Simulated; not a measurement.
# The manganese atom (sextet): density functionals in def2-TZVPD

Aim: run the manganese atom (sextet) with a set of functionals in one basis and compare levels, spin and time.

Method: def2-TZVPD, all electrons in the functionals, frozen cores in the correlation of double hybrids and RPA; program: unnamed code, Gaussian basis.

Plan: SPW92, PBE, BLYP, revPBE, r2SCAN, B97M-V, PBE0, B3LYP, r2SCANh, r2SCAN0, BHLYP, CAM-B3LYP, wB97X-V, wB97M-V, HSE06, B2PLYP, PBE-QIDH, RPA-PBE.

## 1. The atom

A free atom, in its lowest state of this spin that the program finds.

1 atom, charge 0, spin multiplicity 6.

No dispersion term is added; B97M-V, wB97X-V, wB97M-V hold VV10 nonlocal correlation. B3LYP takes the VWN-RPA correlation. HSE06 is the plane-wave form.

## 2. SPW92 (unrestricted)

The input, in.yaml:

```yaml
crystal:
  periodic: [false, false, false]
  atoms:
    - {symbol: Mn, position_ang: [0.000000, 0.000000, 0.000000]}
basis:
  gaussian: {orbitals: def2-TZVPD}
magnetization: {spin_polarized: true, initial_magnetization: 5}
hamiltonian: {xc: {name: SPW92}}
```

On the command line:

```
$ dft run in.yaml --threads 1 --pin off --events-out ev --progress --plain --max-ram 2393MiB
```

The program printed:

```text
Functional definition: SPW92
  name "SPW92"
  cite "Dirac, Proc. Camb. Phil. Soc. 26, 376 (1930) doi:10.1017/S0305004100016108"
  cite "Slater, Phys. Rev. 81, 385 (1951) doi:10.1103/PhysRev.81.385"
  cite "Perdew & Wang, Phys. Rev. B 45, 13244 (1992) doi:10.1103/PhysRevB.45.13244"
  exchange = slater_x
  correlation = pw_c
430 factors; their error is unknown
mean field evaluation 1: about -31246.7346 eV, gradient 5.4e1 eV
mean field evaluation 2: about -31065.0159 eV, gradient 1.9e2 eV
mean field evaluation 4: about -31251.5460 eV, gradient 3.4e1 eV
mean field evaluation 8: about -31254.8016 eV, gradient 1.4e-1 eV
mean field evaluation 16: about -31254.7908 eV, gradient 6.7e-4 eV
mean field evaluation 32: about -31246.7346 eV, gradient 5.4e1 eV
mean field evaluation 64: about -31254.7908 eV, gradient 2.1e-2 eV
mean field evaluation 96: about -31251.2119 eV, gradient 3.0e1 eV
mean field evaluation 128: about -31253.7395 eV, gradient 2.3e0 eV
mean field -31254.79081048 eV, -1148.5923770270 hartree, gradient 6.9e-6 eV, S^2 8.760827; 12 other end points of the search recorded, 0 dependent functions left out
reference -31254.79083454 eV, -1148.5923779113 hartree; 15, 10 occupied and 33, 38 virtual orbitals, 430 factors
Total energy: -31254.79083454 eV, -1148.5923779113 hartree
```

Run time: 1.4 s. Hardware: 1 thread of AMD EPYC 9R45, shared host.

From the report: ⟨S²⟩ of the determinant 8.761 (pure sextet: 8.75).

## 3. PBE (unrestricted)

Edit in.yaml of step 2 so:

```diff
@@ -7,2 +7,3 @@
 magnetization: {spin_polarized: true, initial_magnetization: 5}
-hamiltonian: {xc: {name: SPW92}}
+hamiltonian: {xc: {name: PBE}}
+output: {orbitals: {seedname: orbitals}}
```

Same command.

The program printed:

```text
Functional definition: PBE
  name "PBE"
  cite "Perdew, Burke & Ernzerhof, Phys. Rev. Lett. 77, 3865 (1996) doi:10.1103/PhysRevLett.77.3865"
  parent pbe
  parameter kappa = 0.804
  parameter beta = 0.06672455060314922
  exchange = pbe_x(kappa = kappa, mu = beta*pi^2/3)
  correlation = pbe_c(beta = beta)
430 factors; their error is unknown
mean field evaluation 1: about -31304.7475 eV, gradient 5.4e1 eV
mean field evaluation 2: about -31119.2518 eV, gradient 1.9e2 eV
mean field evaluation 4: about -31307.3282 eV, gradient 4.2e1 eV
mean field evaluation 8: about -31312.7877 eV, gradient 5.3e-2 eV
mean field evaluation 16: about -31312.7522 eV, gradient 4.1e-1 eV
mean field evaluation 32: about -31311.5007 eV, gradient 8.5e0 eV
mean field evaluation 64: about -31312.7771 eV, gradient 1.3e-2 eV
mean field evaluation 96: about -31312.7771 eV, gradient 1.1e-1 eV
mean field evaluation 128: about -31312.7771 eV, gradient 3.5e-2 eV
mean field evaluation 160: about -31312.7616 eV, gradient 8.1e-1 eV
mean field evaluation 192: about -31312.7602 eV, gradient 3.4e-1 eV
mean field -31312.77713276 eV, -1150.7233350662 hartree, gradient 5.7e-6 eV, S^2 8.761513; 8 other end points of the search recorded, 0 dependent functions left out
reference -31312.77715896 eV, -1150.7233360290 hartree; 15, 10 occupied and 33, 38 virtual orbitals, 430 factors
Total energy: -31312.77715896 eV, -1150.7233360290 hartree
```

Run time: 6 s. Hardware: 1 thread of AMD EPYC 9R45, shared host.

From the report: ⟨S²⟩ of the determinant 8.762 (pure sextet: 8.75).

## 4. BLYP (unrestricted)

Edit in.yaml of step 3 so:

```diff
@@ -7,3 +7,2 @@
 magnetization: {spin_polarized: true, initial_magnetization: 5}
-hamiltonian: {xc: {name: PBE}}
-output: {orbitals: {seedname: orbitals}}
+hamiltonian: {xc: {name: BLYP}}
```

Launched as before.

The program printed:

```text
Functional definition: BLYP
  name "BLYP"
  cite "Becke, Phys. Rev. A 38, 3098 (1988) doi:10.1103/PhysRevA.38.3098"
  cite "Lee, Yang & Parr, Phys. Rev. B 37, 785 (1988) doi:10.1103/PhysRevB.37.785"
  parameter beta = 0.0042
  parameter a = 0.04918
  parameter b = 0.132
  parameter c = 0.2533
  parameter d = 0.349
  exchange = b88_x(beta = beta)
  correlation = lyp_c(a = a, b = b, c = c, d = d)
430 factors; their error is unknown
mean field evaluation 1: about -31312.5001 eV, gradient 5.5e1 eV
mean field evaluation 2: about -31124.7068 eV, gradient 1.9e2 eV
mean field evaluation 4: about -31315.2712 eV, gradient 4.2e1 eV
mean field evaluation 8: about -31320.7534 eV, gradient 9.5e-2 eV
mean field evaluation 16: about -31320.7426 eV, gradient 3.6e-4 eV
mean field evaluation 32: about -31317.2003 eV, gradient 3.0e1 eV
mean field evaluation 64: about -31319.7302 eV, gradient 4.0e-2 eV
mean field evaluation 96: about -31319.7167 eV, gradient 5.0e-1 eV
mean field evaluation 128: about -31317.1997 eV, gradient 3.0e1 eV
mean field evaluation 160: about -31320.5773 eV, gradient 2.4e0 eV
mean field -31320.74256362 eV, -1151.0160592512 hartree, gradient 9.3e-6 eV, S^2 8.757639; 12 other end points of the search recorded, 0 dependent functions left out
reference -31320.74275952 eV, -1151.0160664503 hartree; 15, 10 occupied and 33, 38 virtual orbitals, 430 factors
Total energy: -31320.74275952 eV, -1151.0160664503 hartree
```

Run time: 3 s. Hardware: 1 thread of AMD EPYC 9R45, shared host.

From the report: ⟨S²⟩ of the determinant 8.758 (pure sextet: 8.75).

## 5. revPBE (unrestricted)

Edit in.yaml of step 4 so:

```diff
@@ -7,2 +7,2 @@
 magnetization: {spin_polarized: true, initial_magnetization: 5}
-hamiltonian: {xc: {name: BLYP}}
+hamiltonian: {xc: {name: revPBE}}
```

The command is unchanged.

The program printed:

```text
Functional definition: revPBE
  name "revPBE"
  cite "Zhang & Yang, Phys. Rev. Lett. 80, 890 (1998) doi:10.1103/PhysRevLett.80.890"
  cite "Perdew, Burke & Ernzerhof, Phys. Rev. Lett. 77, 3865 (1996) doi:10.1103/PhysRevLett.77.3865"
  parameter kappa = 1.245
  parameter beta = 0.06672455060314922
  exchange = pbe_x(kappa = kappa, mu = beta*pi^2/3)
  correlation = pbe_c(beta = beta)
430 factors; their error is unknown
mean field evaluation 1: about -31308.5112 eV, gradient 5.4e1 eV
mean field evaluation 2: about -31121.8183 eV, gradient 1.9e2 eV
mean field evaluation 4: about -31311.0406 eV, gradient 4.2e1 eV
mean field evaluation 8: about -31316.5752 eV, gradient 7.4e-2 eV
mean field evaluation 16: about -31316.5625 eV, gradient 1.0e0 eV
mean field evaluation 32: about -31316.5669 eV, gradient 7.5e-6 eV
mean field evaluation 64: about -31316.5672 eV, gradient 8.4e-2 eV
mean field evaluation 96: about -31313.4080 eV, gradient 2.9e1 eV
mean field evaluation 128: about -31315.7029 eV, gradient 1.0e-1 eV
mean field evaluation 160: about -31316.5667 eV, gradient 5.7e-2 eV
mean field evaluation 192: about -31315.8513 eV, gradient 1.3e1 eV
mean field evaluation 224: about -31316.5663 eV, gradient 4.3e-3 eV
mean field -31316.56688747 eV, -1150.8626059832 hartree, gradient 7.0e-6 eV, S^2 8.764088; 12 other end points of the search recorded, 0 dependent functions left out
reference -31316.56692000 eV, -1150.8626071787 hartree; 15, 10 occupied and 33, 38 virtual orbitals, 430 factors
Total energy: -31316.56692000 eV, -1150.8626071787 hartree
```

It took 5.5 s on 1 thread of AMD EPYC 9R45, shared host.

From the report: ⟨S²⟩ of the determinant 8.764 (pure sextet: 8.75).

## 6. r2SCAN (unrestricted)

Edit in.yaml of step 5 so:

```diff
@@ -7,2 +7,2 @@
 magnetization: {spin_polarized: true, initial_magnetization: 5}
-hamiltonian: {xc: {name: revPBE}}
+hamiltonian: {xc: {name: r2SCAN}}
```

Launched as before.

The program printed:

```text
Functional definition: r2SCAN
  name "r2SCAN"
  cite "Furness, Kaplan, Ning, Perdew & Sun, J. Phys. Chem. Lett. 11, 8208 (2020) doi:10.1021/acs.jpclett.0c02405"
  cite "Furness, Kaplan, Ning, Perdew & Sun, J. Phys. Chem. Lett. 11, 9248 (2020) doi:10.1021/acs.jpclett.0c03077"
  parent r2scan
  parameter k0 = 0.174
  parameter k1 = 0.065
  parameter a1 = 4.9479
  exchange = r2scan_x(k0 = k0, k1 = k1, a1 = a1)
  correlation = r2scan_c
430 factors; their error is unknown
mean field evaluation 1: about -31310.8822 eV, gradient 5.3e1 eV
mean field evaluation 2: about -31160.1645 eV, gradient 1.8e2 eV
mean field evaluation 4: about -31314.6678 eV, gradient 3.8e1 eV
mean field evaluation 8: about -31318.8707 eV, gradient 7.6e-2 eV
mean field evaluation 16: about -31318.8596 eV, gradient 3.3e-4 eV
mean field evaluation 32: about -31317.6300 eV, gradient 8.9e-3 eV
mean field evaluation 64: about -31318.8585 eV, gradient 3.5e-1 eV
mean field evaluation 96: about -31317.6049 eV, gradient 1.8e0 eV
mean field -31318.85964186 eV, -1150.9468631528 hartree, gradient 7.0e-6 eV, S^2 8.781045; 11 other end points of the search recorded, 0 dependent functions left out
reference -31318.85966049 eV, -1150.9468638374 hartree; 15, 10 occupied and 33, 38 virtual orbitals, 430 factors
Total energy: -31318.85966049 eV, -1150.9468638374 hartree
```

Run time: 4.6 s. Hardware: 1 thread of AMD EPYC 9R45, shared host.

From the report: ⟨S²⟩ of the determinant 8.781 (pure sextet: 8.75).

## 7. B97M-V (unrestricted)

Edit in.yaml of step 6 so:

```diff
@@ -7,2 +7,2 @@
 magnetization: {spin_polarized: true, initial_magnetization: 5}
-hamiltonian: {xc: {name: r2SCAN}}
+hamiltonian: {xc: {name: B97M-V}}
```

Same command.

The program printed:

```text
Functional definition: B97M-V
  name "B97M-V"
  cite "Mardirossian & Head-Gordon, J. Chem. Phys. 142, 074111 (2015) doi:10.1063/1.4907719"
  cite "Becke, J. Chem. Phys. 107, 8554 (1997) doi:10.1063/1.475007"
  cite "Vydrov & Van Voorhis, J. Chem. Phys. 133, 244103 (2010) doi:10.1063/1.3521275"
  # Of w^i u^j: cxij and so on, Table III.
  parameter cx00 = 1.000
  parameter cx01 = 1.308
  parameter cx02 = 1.901
  parameter cx10 = 0.416
  parameter cx11 = 3.070
  parameter css00 = 1.000
  parameter css02 = -1.855
  parameter css10 = -5.668
  parameter css32 = -20.497
  parameter css42 = -20.364
  parameter cos00 = 1.000
  parameter cos01 = 1.573
  parameter cos03 = -6.298
  parameter cos10 = 2.535
  parameter cos32 = -6.427
  parameter b = 6.0
  parameter c = 0.01
  gx(w, u) = cx00 + cx01*u + cx02*u^2 + (cx10 + cx11*u)*w
  gss(w, u) = css00 + css02*u^2 + css10*w + (css32*w^3 + css42*w^4)*u^2
  gos(w, u) = cos00 + cos01*u + cos03*u^3 + cos10*w + cos32*w^3*u^2
  exchange = spin_sum(e_x_unif_s*gx(b97_w, b97_u_x))
  correlation = spin_sum(e_c_pw_mod_same_spin*gss(b97_w, b97_u_same))
      + integral(e_c_pw_mod_opposite_spin*gos(b97_w_opposite, b97_u_opposite)) + vv10(b, c)
430 factors; their error is unknown
mean field evaluation 1: about -31304.1671 eV, gradient 5.3e1 eV
mean field evaluation 2: about -31124.1037 eV, gradient 1.9e2 eV
mean field evaluation 4: about -31307.2801 eV, gradient 4.0e1 eV
mean field evaluation 8: about -31312.4146 eV, gradient 7.9e-2 eV
mean field evaluation 16: about -31312.4043 eV, gradient 2.1e-4 eV
mean field evaluation 32: about -31311.0577 eV, gradient 1.7e0 eV
mean field evaluation 64: about -31312.3700 eV, gradient 2.6e0 eV
mean field -31312.40428848 eV, -1150.7096332916 hartree, gradient 3.8e-5 eV, S^2 8.765704; 9 other end points of the search recorded, 0 dependent functions left out
reference -31312.40432570 eV, -1150.7096346597 hartree; 15, 10 occupied and 33, 38 virtual orbitals, 430 factors
Total energy: -31312.40432570 eV, -1150.7096346597 hartree
```

Wall time 7 s (1 thread of AMD EPYC 9R45, shared host).

From the report: ⟨S²⟩ of the determinant 8.766 (pure sextet: 8.75).

## 8. PBE0 (unrestricted)

Edit in.yaml of step 7 so:

```diff
@@ -7,2 +7,3 @@
 magnetization: {spin_polarized: true, initial_magnetization: 5}
-hamiltonian: {xc: {name: B97M-V}}
+hamiltonian: {xc: {name: PBE0}}
+output: {orbitals: {seedname: orbitals}}
```

The command is unchanged.

The program printed:

```text
Functional definition: PBE0
  name "PBE0"
  cite "Adamo & Barone, J. Chem. Phys. 110, 6158 (1999) doi:10.1063/1.478522"
  cite "Perdew, Burke & Ernzerhof, Phys. Rev. Lett. 77, 3865 (1996) doi:10.1103/PhysRevLett.77.3865"
  parent pbe
  parameter a = 0.25
  parameter kappa = 0.804
  parameter beta = 0.06672455060314922
  exchange = (1 - a)*pbe_x(kappa = kappa, mu = beta*pi^2/3) + a*exact_x
  correlation = pbe_c(beta = beta)
317 factors; integrals over basis functions are off by at most 9.5e-5 eV
mean field evaluation 1: about -31307.0310 eV, gradient 4.8e1 eV
mean field evaluation 2: about -31170.2049 eV, gradient 1.7e2 eV
mean field evaluation 4: about -31312.0435 eV, gradient 1.6e1 eV
mean field evaluation 8: about -31312.4983 eV, gradient 9.3e0 eV
mean field evaluation 16: about -31313.8213 eV, gradient 7.8e-3 eV
mean field -31313.82132086 eV, -1150.7617082712 hartree, gradient 2.2e-5 eV, S^2 8.761161; 2 other end points of the search recorded, 0 dependent functions left out
reference -31313.82134036 eV, -1150.7617089878 hartree; 15, 10 occupied and 33, 38 virtual orbitals, 317 factors
Total energy: -31313.82134036 eV, -1150.7617089878 hartree
```

It took 0.69 s on 1 thread of AMD EPYC 9R45, shared host.

From the report: ⟨S²⟩ of the determinant 8.761 (pure sextet: 8.75).

## 9. B3LYP (unrestricted)

Edit in.yaml of step 8 so:

```diff
@@ -7,3 +7,2 @@
 magnetization: {spin_polarized: true, initial_magnetization: 5}
-hamiltonian: {xc: {name: PBE0}}
-output: {orbitals: {seedname: orbitals}}
+hamiltonian: {xc: {name: B3LYP}}
```

Launched as before.

The program printed:

```text
Functional definition: B3LYP
  name "B3LYP"
  cite "Stephens, Devlin, Chabalowski & Frisch, J. Phys. Chem. 98, 11623 (1994) doi:10.1021/j100096a001"
  cite "Becke, Phys. Rev. A 38, 3098 (1988) doi:10.1103/PhysRevA.38.3098"
  cite "Lee, Yang & Parr, Phys. Rev. B 37, 785 (1988) doi:10.1103/PhysRevB.37.785"
  cite "Vosko, Wilk & Nusair, Can. J. Phys. 58, 1200 (1980) doi:10.1139/p80-159"
  parameter a0 = 0.2
  parameter ax = 0.72
  parameter ac = 0.81
  exchange = (1 - a0 - ax)*slater_x + ax*b88_x + a0*exact_x
  correlation = (1 - ac)*vwn_rpa_c + ac*lyp_c
317 factors; integrals over basis functions are off by at most 9.5e-5 eV
mean field evaluation 1: about -31313.3015 eV, gradient 5.0e1 eV
mean field evaluation 2: about -31167.4949 eV, gradient 1.7e2 eV
mean field evaluation 4: about -31316.1142 eV, gradient 3.8e1 eV
mean field evaluation 8: about -31320.4853 eV, gradient 9.4e-2 eV
mean field evaluation 16: about -31320.4898 eV, gradient 3.5e-5 eV
mean field -31320.48983914 eV, -1151.0067717979 hartree, gradient 1.9e-5 eV, S^2 8.757499; 2 other end points of the search recorded, 0 dependent functions left out
reference -31320.48998643 eV, -1151.0067772106 hartree; 15, 10 occupied and 33, 38 virtual orbitals, 317 factors
Total energy: -31320.48998643 eV, -1151.0067772106 hartree
```

Wall time 0.69 s (1 thread of AMD EPYC 9R45, shared host).

From the report: ⟨S²⟩ of the determinant 8.757 (pure sextet: 8.75).

## 10. r2SCANh (unrestricted)

Edit in.yaml of step 9 so:

```diff
@@ -7,2 +7,2 @@
 magnetization: {spin_polarized: true, initial_magnetization: 5}
-hamiltonian: {xc: {name: B3LYP}}
+hamiltonian: {xc: {name: r2SCANh}}
```

Same command.

The program printed:

```text
Functional definition: r2SCANh
  name "r2SCANh"
  cite "Bursch, Neugebauer, Ehlert & Grimme, J. Chem. Phys. 156, 134105 (2022) doi:10.1063/5.0086040"
  cite "Furness, Kaplan, Ning, Perdew & Sun, J. Phys. Chem. Lett. 11, 8208 (2020) doi:10.1021/acs.jpclett.0c02405"
  cite "Furness, Kaplan, Ning, Perdew & Sun, J. Phys. Chem. Lett. 11, 9248 (2020) doi:10.1021/acs.jpclett.0c03077"
  parent r2scan
  parameter a = 0.1
  parameter k0 = 0.174
  parameter k1 = 0.065
  parameter a1 = 4.9479
  exchange = (1 - a)*r2scan_x(k0 = k0, k1 = k1, a1 = a1) + a*exact_x
  correlation = r2scan_c
317 factors; integrals over basis functions are off by at most 9.5e-5 eV
mean field evaluation 1: about -31311.2482 eV, gradient 5.1e1 eV
mean field evaluation 2: about -31175.6464 eV, gradient 1.7e2 eV
mean field evaluation 4: about -31316.2766 eV, gradient 2.7e1 eV
mean field evaluation 8: about -31318.7270 eV, gradient 2.2e-1 eV
mean field evaluation 16: about -31318.7307 eV, gradient 1.2e-2 eV
mean field evaluation 32: about -31318.4812 eV, gradient 1.4e0 eV
mean field -31318.73066048 eV, -1150.9421231745 hartree, gradient 3.7e-5 eV, S^2 8.778682; 3 other end points of the search recorded, 0 dependent functions left out
reference -31318.73067711 eV, -1150.9421237858 hartree; 15, 10 occupied and 33, 38 virtual orbitals, 317 factors
Total energy: -31318.73067711 eV, -1150.9421237858 hartree
```

It took 1.6 s on 1 thread of AMD EPYC 9R45, shared host.

From the report: ⟨S²⟩ of the determinant 8.779 (pure sextet: 8.75).

## 11. r2SCAN0 (unrestricted)

Edit in.yaml of step 10 so:

```diff
@@ -7,2 +7,2 @@
 magnetization: {spin_polarized: true, initial_magnetization: 5}
-hamiltonian: {xc: {name: r2SCANh}}
+hamiltonian: {xc: {name: r2SCAN0}}
```

Launched as before.

The program printed:

```text
Functional definition: r2SCAN0
  name "r2SCAN0"
  cite "Bursch, Neugebauer, Ehlert & Grimme, J. Chem. Phys. 156, 134105 (2022) doi:10.1063/5.0086040"
  cite "Furness, Kaplan, Ning, Perdew & Sun, J. Phys. Chem. Lett. 11, 8208 (2020) doi:10.1021/acs.jpclett.0c02405"
  cite "Furness, Kaplan, Ning, Perdew & Sun, J. Phys. Chem. Lett. 11, 9248 (2020) doi:10.1021/acs.jpclett.0c03077"
  parent r2scan
  parameter a = 0.25
  parameter k0 = 0.174
  parameter k1 = 0.065
  parameter a1 = 4.9479
  exchange = (1 - a)*r2scan_x(k0 = k0, k1 = k1, a1 = a1) + a*exact_x
  correlation = r2scan_c
317 factors; integrals over basis functions are off by at most 9.5e-5 eV
mean field evaluation 1: about -31311.7364 eV, gradient 4.7e1 eV
mean field evaluation 2: about -31226.3908 eV, gradient 1.5e2 eV
mean field evaluation 4: about -31316.8634 eV, gradient 6.6e0 eV
mean field evaluation 8: about -31316.8071 eV, gradient 4.4e0 eV
mean field evaluation 16: about -31318.5498 eV, gradient 3.6e-1 eV
mean field evaluation 32: about -31318.5115 eV, gradient 3.5e0 eV
mean field -31318.55015198 eV, -1150.9354896094 hartree, gradient 2.0e-5 eV, S^2 8.775213; 3 other end points of the search recorded, 0 dependent functions left out
reference -31318.55016591 eV, -1150.9354901216 hartree; 15, 10 occupied and 33, 38 virtual orbitals, 317 factors
Total energy: -31318.55016591 eV, -1150.9354901216 hartree
```

It took 1.6 s on 1 thread of AMD EPYC 9R45, shared host.

From the report: ⟨S²⟩ of the determinant 8.775 (pure sextet: 8.75).

## 12. BHLYP (unrestricted)

Edit in.yaml of step 11 so:

```diff
@@ -7,2 +7,2 @@
 magnetization: {spin_polarized: true, initial_magnetization: 5}
-hamiltonian: {xc: {name: r2SCAN0}}
+hamiltonian: {xc: {name: BHLYP}}
```

The command is unchanged.

The program printed:

```text
Functional definition: BHLYP
  name "BHLYP"
  cite "Becke, J. Chem. Phys. 98, 1372 (1993) doi:10.1063/1.464304"
  cite "Becke, Phys. Rev. A 38, 3098 (1988) doi:10.1103/PhysRevA.38.3098"
  cite "Lee, Yang & Parr, Phys. Rev. B 37, 785 (1988) doi:10.1103/PhysRevB.37.785"
  parameter a = 0.5
  exchange = (1 - a)*b88_x + a*exact_x
  correlation = lyp_c
317 factors; integrals over basis functions are off by at most 9.5e-5 eV
mean field evaluation 1: about -31319.1374 eV, gradient 1.3e1 eV
mean field evaluation 2: about -31319.2263 eV, gradient 1.1e1 eV
mean field evaluation 4: about -31319.4497 eV, gradient 8.2e-2 eV
mean field evaluation 8: about -31319.4627 eV, gradient 1.6e-3 eV
mean field -31319.46274627 eV, -1150.9690268312 hartree, gradient 3.1e-5 eV, S^2 8.756430; 0 other end points of the search recorded, 0 dependent functions left out
reference -31319.46284455 eV, -1150.9690304430 hartree; 15, 10 occupied and 33, 38 virtual orbitals, 317 factors
Total energy: -31319.46284455 eV, -1150.9690304430 hartree
```

It took 0.54 s on 1 thread of AMD EPYC 9R45, shared host.

From the report: ⟨S²⟩ of the determinant 8.756 (pure sextet: 8.75).

## 13. CAM-B3LYP (unrestricted)

Edit in.yaml of step 12 so:

```diff
@@ -7,2 +7,2 @@
 magnetization: {spin_polarized: true, initial_magnetization: 5}
-hamiltonian: {xc: {name: BHLYP}}
+hamiltonian: {xc: {name: CAM-B3LYP}}
```

Same command.

The program printed:

```text
Functional definition: CAM-B3LYP
  name "CAM-B3LYP"
  cite "Yanai, Tew & Handy, Chem. Phys. Lett. 393, 51 (2004) doi:10.1016/j.cplett.2004.06.011"
  cite "Iikura, Tsuneda, Yanai & Hirao, J. Chem. Phys. 115, 3540 (2001) doi:10.1063/1.1383587"
  cite "Becke, Phys. Rev. A 38, 3098 (1988) doi:10.1103/PhysRevA.38.3098"
  cite "Lee, Yang & Parr, Phys. Rev. B 37, 785 (1988) doi:10.1103/PhysRevB.37.785"
  cite "Vosko, Wilk & Nusair, Can. J. Phys. 58, 1200 (1980) doi:10.1139/p80-159"
  parameter alpha = 0.19
  parameter beta = 0.46
  parameter omega = 0.33/bohr
  parameter ac = 0.81
  # Exact exchange under (alpha + beta erf(omega r))/r, Becke's under what is left of 1/r.
  exchange = (1 - alpha - beta)*b88_x + beta*b88_x_sr(omega) + alpha*exact_x + beta*exact_x_lr(omega)
  correlation = (1 - ac)*vwn5_c + ac*lyp_c
317 factors; integrals over basis functions are off by at most 9.5e-5 eV
73 factors; integrals over basis functions are off by at most 3.9e-4 eV
mean field evaluation 1: about -31314.8276 eV, gradient 4.7e1 eV
mean field evaluation 2: about -31264.2970 eV, gradient 1.3e2 eV
mean field evaluation 4: about -31319.7625 eV, gradient 3.4e0 eV
mean field evaluation 8: about -31319.7812 eV, gradient 5.4e-1 eV
mean field evaluation 16: about -31321.3067 eV, gradient 5.2e-3 eV
mean field -31321.30673480 eV, -1151.0367921596 hartree, gradient 1.3e-5 eV, S^2 8.756950; 2 other end points of the search recorded, 0 dependent functions left out
reference -31321.30680637 eV, -1151.0367947897 hartree; 15, 10 occupied and 33, 38 virtual orbitals, 317 factors
Total energy: -31321.30680637 eV, -1151.0367947897 hartree
```

It took 0.87 s on 1 thread of AMD EPYC 9R45, shared host.

From the report: ⟨S²⟩ of the determinant 8.757 (pure sextet: 8.75).

[end of part 1 of 2]
